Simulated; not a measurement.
**H₄O₃SeTi: Born-Oppenheimer dynamics**

What does H₄O₃SeTi do in its first 10 fs at constant energy, with the temperature set to 300 K?

Method: BLYP/def2-SVP with D3(BJ) dispersion; program: unnamed code, Gaussian basis.

## 1. The relaxed structure

The structure was relaxed beforehand with PBE0-D4 in a triple-zeta def2 set.

SMILES `[OH][Ti]([OH])([OH])[SeH]`, 9 atoms, charge 0, spin multiplicity 1.

Atoms are counted from 1 here; the program's logs count them from 0.

Bond lengths: O1–Ti2 1.791 Å, O1–H6 0.958 Å, Ti2–O3 1.785 Å, Ti2–O4 1.782 Å, Ti2–Se5 2.451 Å, O3–H7 0.958 Å, O4–H8 0.957 Å, Se5–H9 1.472 Å. Angles: Ti2–O1–H6 130.8°, O1–Ti2–O3 111.5°, O1–Ti2–O4 110.2°, O1–Ti2–Se5 110.6°, O3–Ti2–O4 112.3°, O3–Ti2–Se5 104.2°, O4–Ti2–Se5 107.8°, Ti2–O3–H7 132.5°, Ti2–O4–H8 136.3°, Ti2–Se5–H9 91.1°.

## 2. The run

in.yaml reads:

```yaml
crystal:
  periodic: [false, false, false]
  atoms:
    - {symbol: O, position_ang: [-0.225133, 1.196671, -1.418167]}
    - {symbol: Ti, position_ang: [0.259223, 0.038521, -0.141137]}
    - {symbol: O, position_ang: [2.025198, -0.224538, -0.131074]}
    - {symbol: O, position_ang: [-0.650841, -1.483472, -0.311962]}
    - {symbol: Se, position_ang: [-0.223114, 0.952537, 2.081129]}
    - {symbol: H, position_ang: [-0.963933, 1.183777, -2.028506]}
    - {symbol: H, position_ang: [2.562304, -1.005249, 0.011544]}
    - {symbol: H, position_ang: [-1.128332, -2.073079, 0.271527]}
    - {symbol: H, position_ang: [-1.566970, 1.368631, 1.649546]}
basis:
  gaussian: {orbitals: def2-SVP}
hamiltonian: {xc: {name: BLYP}, dispersion: d3bj}
md: {timestep: 0.5 fs, n_steps: 20, ensemble: nve, temperature: 300, initial_velocities: maxwell_boltzmann, seed: 538}
```

Started as:

```console
$ dft run in.yaml --threads 4 --pin off --events-out ev --progress --plain --max-ram 11315MiB
```

Standard output:

```text
Functional definition: BLYP
  name "BLYP"
  cite "Becke, Phys. Rev. A 38, 3098 (1988) doi:10.1103/PhysRevA.38.3098"
  cite "Lee, Yang & Parr, Phys. Rev. B 37, 785 (1988) doi:10.1103/PhysRevB.37.785"
  parameter beta = 0.0042
  parameter a = 0.04918
  parameter b = 0.132
  parameter c = 0.2533
  parameter d = 0.349
  exchange = b88_x(beta = beta)
  correlation = lyp_c(a = a, b = b, c = c, d = d)
1387 factors; their error is unknown
mean field evaluation 1: about -94642.7537 eV, gradient 1.0e2 eV
mean field evaluation 2: about -94177.4524 eV, gradient 4.5e2 eV
mean field evaluation 4: about -94594.6543 eV, gradient 1.8e2 eV
mean field evaluation 8: about -94661.9596 eV, gradient 8.4e0 eV
mean field evaluation 16: about -94661.9784 eV, gradient 1.5e-3 eV
mean field -94661.97839799 eV, -3478.7635419325 hartree, gradient 2.2e-5 eV, S^2 0.000000; 0 other end points of the search recorded, 0 dependent functions left out
the calculation of the forces begins
reference -94661.97885867 eV, -3478.7635588624 hartree; 42, 42 occupied and 83, 83 virtual orbitals, 1387 factors
md step     0: t =     0.00 fs  T =   300.0 K  F+E_penalty+E_count = -94662.44294218 eV  E_kin = 0.271446 eV  conserved = -94662.17149618 eV  (34 SCF iters)
these checks for a lower state are left out or cut short: starts, cluster_reference, orbital_swaps, neighbouring_geometries, increment
1387 factors; their error is unknown
mean field -94661.98715270 eV, -3478.7638636621 hartree, gradient 2.6e-5 eV, S^2 0.000000; 0 other end points of the search recorded, 0 dependent functions left out
the calculation of the forces begins
reference -94661.98761348 eV, -3478.7638805958 hartree; 42, 42 occupied and 83, 83 virtual orbitals, 1387 factors
md step     1: t =     0.50 fs  T =   309.3 K  F+E_penalty+E_count = -94662.45148278 eV  E_kin = 0.279837 eV  conserved = -94662.17164574 eV  (35 SCF iters)
these checks for a lower state are left out or cut short: starts, cluster_reference, orbital_swaps, neighbouring_geometries, increment
1387 factors; their error is unknown
mean field evaluation 32: about -94661.9835 eV, gradient 9.4e-2 eV
mean field -94661.98349268 eV, -3478.7637291590 hartree, gradient 2.6e-5 eV, S^2 0.000000; 0 other end points of the search recorded, 0 dependent functions left out
the calculation of the forces begins
reference -94661.98395359 eV, -3478.7637460970 hartree; 42, 42 occupied and 83, 83 virtual orbitals, 1387 factors
md step     2: t =     1.00 fs  T =   305.2 K  F+E_penalty+E_count = -94662.44755601 eV  E_kin = 0.276148 eV  conserved = -94662.17140778 eV  (35 SCF iters)
these checks for a lower state are left out or cut short: starts, cluster_reference, orbital_swaps, neighbouring_geometries, increment
1387 factors; their error is unknown
mean field -94661.97051796 eV, -3478.7632523470 hartree, gradient 2.6e-5 eV, S^2 0.000000; 0 other end points of the search recorded, 0 dependent functions left out
the calculation of the forces begins
reference -94661.97097900 eV, -3478.7632692897 hartree; 42, 42 occupied and 83, 83 virtual orbitals, 1387 factors
md step     3: t =     1.50 fs  T =   291.0 K  F+E_penalty+E_count = -94662.43429550 eV  E_kin = 0.263305 eV  conserved = -94662.17099073 eV  (34 SCF iters)
these checks for a lower state are left out or cut short: starts, cluster_reference, orbital_swaps, neighbouring_geometries, increment
1387 factors; their error is unknown
mean field -94661.95440877 eV, -3478.7626603452 hartree, gradient 2.6e-5 eV, S^2 0.000000; 0 other end points of the search recorded, 0 dependent functions left out
the calculation of the forces begins
reference -94661.95486995 eV, -3478.7626772931 hartree; 42, 42 occupied and 83, 83 virtual orbitals, 1387 factors
md step     4: t =     2.00 fs  T =   273.3 K  F+E_penalty+E_count = -94662.41791328 eV  E_kin = 0.247323 eV  conserved = -94662.17059066 eV  (35 SCF iters)
these checks for a lower state are left out or cut short: starts, cluster_reference, orbital_swaps, neighbouring_geometries, increment
1387 factors; their error is unknown
mean field -94661.94137193 eV, -3478.7621812501 hartree, gradient 2.6e-5 eV, S^2 0.000000; 0 other end points of the search recorded, 0 dependent functions left out
the calculation of the forces begins
reference -94661.94183327 eV, -3478.7621982038 hartree; 42, 42 occupied and 83, 83 virtual orbitals, 1387 factors
md step     5: t =     2.50 fs  T =   259.0 K  F+E_penalty+E_count = -94662.40464377 eV  E_kin = 0.234326 eV  conserved = -94662.17031765 eV  (34 SCF iters)
these checks for a lower state are left out or cut short: starts, cluster_reference, orbital_swaps, neighbouring_geometries, increment
1387 factors; their error is unknown
mean field evaluation 64: about -94661.9358 eV, gradient 2.6e-5 eV
mean field -94661.93575993 eV, -3478.7619750128 hartree, gradient 2.6e-5 eV, S^2 0.000000; 0 other end points of the search recorded, 0 dependent functions left out
the calculation of the forces begins
reference -94661.93622143 eV, -3478.7619919728 hartree; 42, 42 occupied and 83, 83 virtual orbitals, 1387 factors
md step     6: t =     3.00 fs  T =   252.7 K  F+E_penalty+E_count = -94662.39886201 eV  E_kin = 0.228641 eV  conserved = -94662.17022136 eV  (34 SCF iters)
these checks for a lower state are left out or cut short: starts, cluster_reference, orbital_swaps, neighbouring_geometries, increment
1387 factors; their error is unknown
mean field -94661.93913502 eV, -3478.7620990451 hartree, gradient 2.6e-5 eV, S^2 0.000000; 0 other end points of the search recorded, 0 dependent functions left out
the calculation of the forces begins
reference -94661.93959671 eV, -3478.7621160118 hartree; 42, 42 occupied and 83, 83 virtual orbitals, 1387 factors
md step     7: t =     3.50 fs  T =   256.2 K  F+E_penalty+E_count = -94662.40214771 eV  E_kin = 0.231819 eV  conserved = -94662.17032874 eV  (34 SCF iters)
these checks for a lower state are left out or cut short: starts, cluster_reference, orbital_swaps, neighbouring_geometries, increment
1387 factors; their error is unknown
mean field -94661.94981221 eV, -3478.7624914245 hartree, gradient 2.6e-5 eV, S^2 0.000000; 0 other end points of the search recorded, 0 dependent functions left out
the calculation of the forces begins
reference -94661.95027408 eV, -3478.7625083982 hartree; 42, 42 occupied and 83, 83 virtual orbitals, 1387 factors
md step     8: t =     4.00 fs  T =   267.7 K  F+E_penalty+E_count = -94662.41282716 eV  E_kin = 0.242188 eV  conserved = -94662.17063920 eV  (34 SCF iters)
these checks for a lower state are left out or cut short: starts, cluster_reference, orbital_swaps, neighbouring_geometries, increment
1387 factors; their error is unknown
mean field -94661.96295283 eV, -3478.7629743333 hartree, gradient 2.6e-5 eV, S^2 0.000000; 0 other end points of the search recorded, 0 dependent functions left out
the calculation of the forces begins
reference -94661.96341489 eV, -3478.7629913140 hartree; 42, 42 occupied and 83, 83 virtual orbitals, 1387 factors
md step     9: t =     4.50 fs  T =   281.8 K  F+E_penalty+E_count = -94662.42606439 eV  E_kin = 0.254975 eV  conserved = -94662.17108938 eV  (34 SCF iters)
these checks for a lower state are left out or cut short: starts, cluster_reference, orbital_swaps, neighbouring_geometries, increment
1387 factors; their error is unknown
mean field -94661.97170339 eV, -3478.7632959107 hartree, gradient 2.6e-5 eV, S^2 0.000000; 0 other end points of the search recorded, 0 dependent functions left out
the calculation of the forces begins
reference -94661.97216564 eV, -3478.7633128979 hartree; 42, 42 occupied and 83, 83 virtual orbitals, 1387 factors
md step    10: t =     5.00 fs  T =   291.2 K  F+E_penalty+E_count = -94662.43499724 eV  E_kin = 0.263477 eV  conserved = -94662.17151990 eV  (35 SCF iters)
these checks for a lower state are left out or cut short: starts, cluster_reference, orbital_swaps, neighbouring_geometries, increment
1387 factors; their error is unknown
mean field evaluation 96: about -94661.9698 eV, gradient 3.1e-5 eV
mean field -94661.96976128 eV, -3478.7632245395 hartree, gradient 2.7e-5 eV, S^2 0.000000; 0 other end points of the search recorded, 0 dependent functions left out
the calculation of the forces begins
reference -94661.97022369 eV, -3478.7632415326 hartree; 42, 42 occupied and 83, 83 virtual orbitals, 1387 factors
md step    11: t =     5.50 fs  T =   289.1 K  F+E_penalty+E_count = -94662.43330195 eV  E_kin = 0.261600 eV  conserved = -94662.17170240 eV  (35 SCF iters)
these checks for a lower state are left out or cut short: starts, cluster_reference, orbital_swaps, neighbouring_geometries, increment
1387 factors; their error is unknown
mean field -94661.95486974 eV, -3478.7626772853 hartree, gradient 1.4e-5 eV, S^2 0.000000; 0 other end points of the search recorded, 0 dependent functions left out
the calculation of the forces begins
reference -94661.95533229 eV, -3478.7626942837 hartree; 42, 42 occupied and 83, 83 virtual orbitals, 1387 factors
md step    12: t =     6.00 fs  T =   273.2 K  F+E_penalty+E_count = -94662.41868982 eV  E_kin = 0.247236 eV  conserved = -94662.17145357 eV  (36 SCF iters)
these checks for a lower state are left out or cut short: starts, cluster_reference, orbital_swaps, neighbouring_geometries, increment
1387 factors; their error is unknown
mean field -94661.93138830 eV, -3478.7618143585 hartree, gradient 1.4e-5 eV, S^2 0.000000; 0 other end points of the search recorded, 0 dependent functions left out
the calculation of the forces begins
reference -94661.93185099 eV, -3478.7618313618 hartree; 42, 42 occupied and 83, 83 virtual orbitals, 1387 factors
md step    13: t =     6.50 fs  T =   248.3 K  F+E_penalty+E_count = -94662.39548207 eV  E_kin = 0.224660 eV  conserved = -94662.17082224 eV  (36 SCF iters)
these checks for a lower state are left out or cut short: starts, cluster_reference, orbital_swaps, neighbouring_geometries, increment
1387 factors; their error is unknown
mean field -94661.90927326 eV, -3478.7610016457 hartree, gradient 1.4e-5 eV, S^2 0.000000; 0 other end points of the search recorded, 0 dependent functions left out
the calculation of the forces begins
reference -94661.90973607 eV, -3478.7610186535 hartree; 42, 42 occupied and 83, 83 virtual orbitals, 1387 factors
md step    14: t =     7.00 fs  T =   224.8 K  F+E_penalty+E_count = -94662.37359651 eV  E_kin = 0.203429 eV  conserved = -94662.17016739 eV  (34 SCF iters)
these checks for a lower state are left out or cut short: starts, cluster_reference, orbital_swaps, neighbouring_geometries, increment
1387 factors; their error is unknown
mean field -94661.89854429 eV, -3478.7606073633 hartree, gradient 1.3e-5 eV, S^2 0.000000; 0 other end points of the search recorded, 0 dependent functions left out
the calculation of the forces begins
reference -94661.89900722 eV, -3478.7606243757 hartree; 42, 42 occupied and 83, 83 virtual orbitals, 1387 factors
md step    15: t =     7.50 fs  T =   213.4 K  F+E_penalty+E_count = -94662.36302123 eV  E_kin = 0.193073 eV  conserved = -94662.16994837 eV  (36 SCF iters)
these checks for a lower state are left out or cut short: starts, cluster_reference, orbital_swaps, neighbouring_geometries, increment
1387 factors; their error is unknown
mean field evaluation 128: about -94662.0203 eV, gradient 8.7e-1 eV
mean field -94661.90251052 eV, -3478.7607531195 hartree, gradient 1.3e-5 eV, S^2 0.000000; 0 other end points of the search recorded, 0 dependent functions left out
the calculation of the forces begins
reference -94661.90297358 eV, -3478.7607701366 hartree; 42, 42 occupied and 83, 83 virtual orbitals, 1387 factors
md step    16: t =     8.00 fs  T =   217.4 K  F+E_penalty+E_count = -94662.36704650 eV  E_kin = 0.196723 eV  conserved = -94662.17032310 eV  (35 SCF iters)
these checks for a lower state are left out or cut short: starts, cluster_reference, orbital_swaps, neighbouring_geometries, increment
1387 factors; their error is unknown
mean field -94661.91547234 eV, -3478.7612294577 hartree, gradient 1.3e-5 eV, S^2 0.000000; 0 other end points of the search recorded, 0 dependent functions left out
the calculation of the forces begins
reference -94661.91593553 eV, -3478.7612464796 hartree; 42, 42 occupied and 83, 83 virtual orbitals, 1387 factors
md step    17: t =     8.50 fs  T =   231.0 K  F+E_penalty+E_count = -94662.37996967 eV  E_kin = 0.208975 eV  conserved = -94662.17099496 eV  (36 SCF iters)
these checks for a lower state are left out or cut short: starts, cluster_reference, orbital_swaps, neighbouring_geometries, increment
1387 factors; their error is unknown
mean field -94661.92703465 eV, -3478.7616543645 hartree, gradient 1.3e-5 eV, S^2 0.000000; 0 other end points of the search recorded, 0 dependent functions left out
the calculation of the forces begins
reference -94661.92749796 eV, -3478.7616713910 hartree; 42, 42 occupied and 83, 83 virtual orbitals, 1387 factors
md step    18: t =     9.00 fs  T =   243.0 K  F+E_penalty+E_count = -94662.39140780 eV  E_kin = 0.219906 eV  conserved = -94662.17150172 eV  (36 SCF iters)
these checks for a lower state are left out or cut short: starts, cluster_reference, orbital_swaps, neighbouring_geometries, increment
1387 factors; their error is unknown
mean field -94661.92898036 eV, -3478.7617258683 hartree, gradient 1.3e-5 eV, S^2 0.000000; 0 other end points of the search recorded, 0 dependent functions left out
the calculation of the forces begins
reference -94661.92944379 eV, -3478.7617428989 hartree; 42, 42 occupied and 83, 83 virtual orbitals, 1387 factors
1387 factors; their error is unknown
mean field evaluation 160: about -94645.8501 eV, gradient 8.1e1 eV
mean field -94661.92898036 eV, -3478.7617258683 hartree, gradient 1.4e-5 eV, S^2 0.000000; 1 other end points of the search recorded, 0 dependent functions left out
the calculation of the forces begins
reference -94661.92944379 eV, -3478.7617428989 hartree; 42, 42 occupied and 83, 83 virtual orbitals, 1387 factors
md step    19: t =     9.50 fs  T =   244.9 K  F+E_penalty+E_count = -94662.39316772 eV  E_kin = 0.221570 eV  conserved = -94662.17159816 eV  (37 SCF iters)
these checks for a lower state are left out or cut short: starts, cluster_reference, orbital_swaps, neighbouring_geometries, increment
1387 factors; their error is unknown
mean field -94661.91918484 eV, -3478.7613658896 hartree, gradient 1.4e-5 eV, S^2 0.000000; 0 other end points of the search recorded, 0 dependent functions left out
the calculation of the forces begins
reference -94661.91964837 eV, -3478.7613829239 hartree; 42, 42 occupied and 83, 83 virtual orbitals, 1387 factors
1387 factors; their error is unknown
mean field evaluation 192: about -94642.4942 eV, gradient 1.0e2 eV
mean field -94661.91918484 eV, -3478.7613658896 hartree, gradient 1.4e-5 eV, S^2 0.000000; 1 other end points of the search recorded, 0 dependent functions left out
the calculation of the forces begins
reference -94661.91964837 eV, -3478.7613829239 hartree; 42, 42 occupied and 83, 83 virtual orbitals, 1387 factors
md step    20: t =    10.00 fs  T =   234.1 K  F+E_penalty+E_count = -94662.38315551 eV  E_kin = 0.211809 eV  conserved = -94662.17134639 eV  (37 SCF iters)
Total energy: -94662.38361904 eV, -3478.7784335316 hartree
Atom 0 at    -0.254568     1.273231    -1.419305 Å, force    -0.024039    -0.651939     0.300118 eV/Å
Atom 1 at     0.263083     0.045379    -0.128160 Å, force    -0.160115    -0.123455    -0.899287 eV/Å
Atom 2 at     2.032429    -0.268285    -0.117328 Å, force     0.395290    -0.343680     0.018147 eV/Å
Atom 3 at    -0.652883    -1.495555    -0.271062 Å, force     0.430912     1.147570    -0.680693 eV/Å
Atom 4 at    -0.222452     0.950217     2.065754 Å, force    -0.496643     0.266547     0.268421 eV/Å
Atom 5 at    -1.032130     1.132680    -2.006497 Å, force     0.285902     0.053753     0.229394 eV/Å
Atom 6 at     2.605828    -1.059430     0.029859 Å, force    -0.430128     0.500560    -0.078987 eV/Å
Atom 7 at    -0.937981    -2.289500     0.169745 Å, force    -0.331321    -0.837441     0.573298 eV/Å
Atom 8 at    -1.583030     1.217427     1.450060 Å, force     0.330142    -0.011915     0.269589 eV/Å
Dipole moment:    -0.157278    -0.692310    -0.187994 e Å
```

Wall time 32 s (4 threads of Arm Neoverse V2, shared host).

## 3. Frames and traces

Step by step, with energies from the first frame:

| time (fs) | T (K) | potential (meV) | conserved (meV) | O3–H7 (Å) |
| --- | --- | --- | --- | --- |
| 0.0 | 300 | 0.0 | 0.00 | 0.958 |
| 0.5 | 309 | -8.5 | -0.15 | 0.972 |
| 1.0 | 305 | -4.6 | 0.09 | 0.985 |
| 1.5 | 291 | 8.6 | 0.50 | 0.998 |
| 2.0 | 273 | 25.0 | 0.90 | 1.008 |
| 2.5 | 259 | 38.3 | 1.18 | 1.014 |
| 3.0 | 253 | 44.1 | 1.28 | 1.015 |
| 3.5 | 256 | 40.8 | 1.17 | 1.013 |
| 4.0 | 268 | 30.1 | 0.86 | 1.006 |
| 4.5 | 282 | 16.9 | 0.41 | 0.995 |
| 5.0 | 291 | 7.9 | -0.02 | 0.982 |
| 5.5 | 289 | 9.6 | -0.21 | 0.968 |
| 6.0 | 273 | 24.3 | 0.04 | 0.955 |
| 6.5 | 248 | 47.5 | 0.67 | 0.945 |
| 7.0 | 225 | 69.3 | 1.33 | 0.938 |
| 7.5 | 213 | 79.9 | 1.55 | 0.936 |
| 8.0 | 217 | 75.9 | 1.17 | 0.940 |
| 8.5 | 231 | 63.0 | 0.50 | 0.949 |
| 9.0 | 243 | 51.5 | -0.01 | 0.961 |
| 9.5 | 245 | 49.8 | -0.10 | 0.974 |
| 10.0 | 234 | 59.8 | 0.15 | 0.988 |

Positions (Å) and forces (eV/Å) at 10.0 fs:

```xyz
9

O    -0.255    1.273   -1.419   -0.024   -0.652    0.300
Ti    0.263    0.045   -0.128   -0.160   -0.123   -0.899
O     2.032   -0.268   -0.117    0.395   -0.344    0.018
O    -0.653   -1.496   -0.271    0.431    1.148   -0.681
Se   -0.222    0.950    2.066   -0.497    0.267    0.268
H    -1.032    1.133   -2.006    0.286    0.054    0.229
H     2.606   -1.059    0.030   -0.430    0.501   -0.079
H    -0.938   -2.289    0.170   -0.331   -0.837    0.573
H    -1.583    1.217    1.450    0.330   -0.012    0.270
```

## 4. Results

| quantity | value |
| --- | --- |
| length | 20 steps of 0.5 fs |
| temperature, first and last frame | 300, 234 K |
| temperature, second half | mean 246 K, from 213 to 291 K |
| swing of the potential | 88 meV |
| largest change of the conserved energy | 1.55 meV |
| range of O3–H7 | 0.936 to 1.015 Å |

**Reading.** The temperature starts at 300 K and ranges from 213 to 309 K; in so small a system it swings widely. The conserved energy moves by 1.55 meV, 1.7 % of the potential's swing, so the step is short enough for this stretch. O3–H7 swings most, by 0.08 Å; no bond breaks. A run of 10 fs gives no averages.
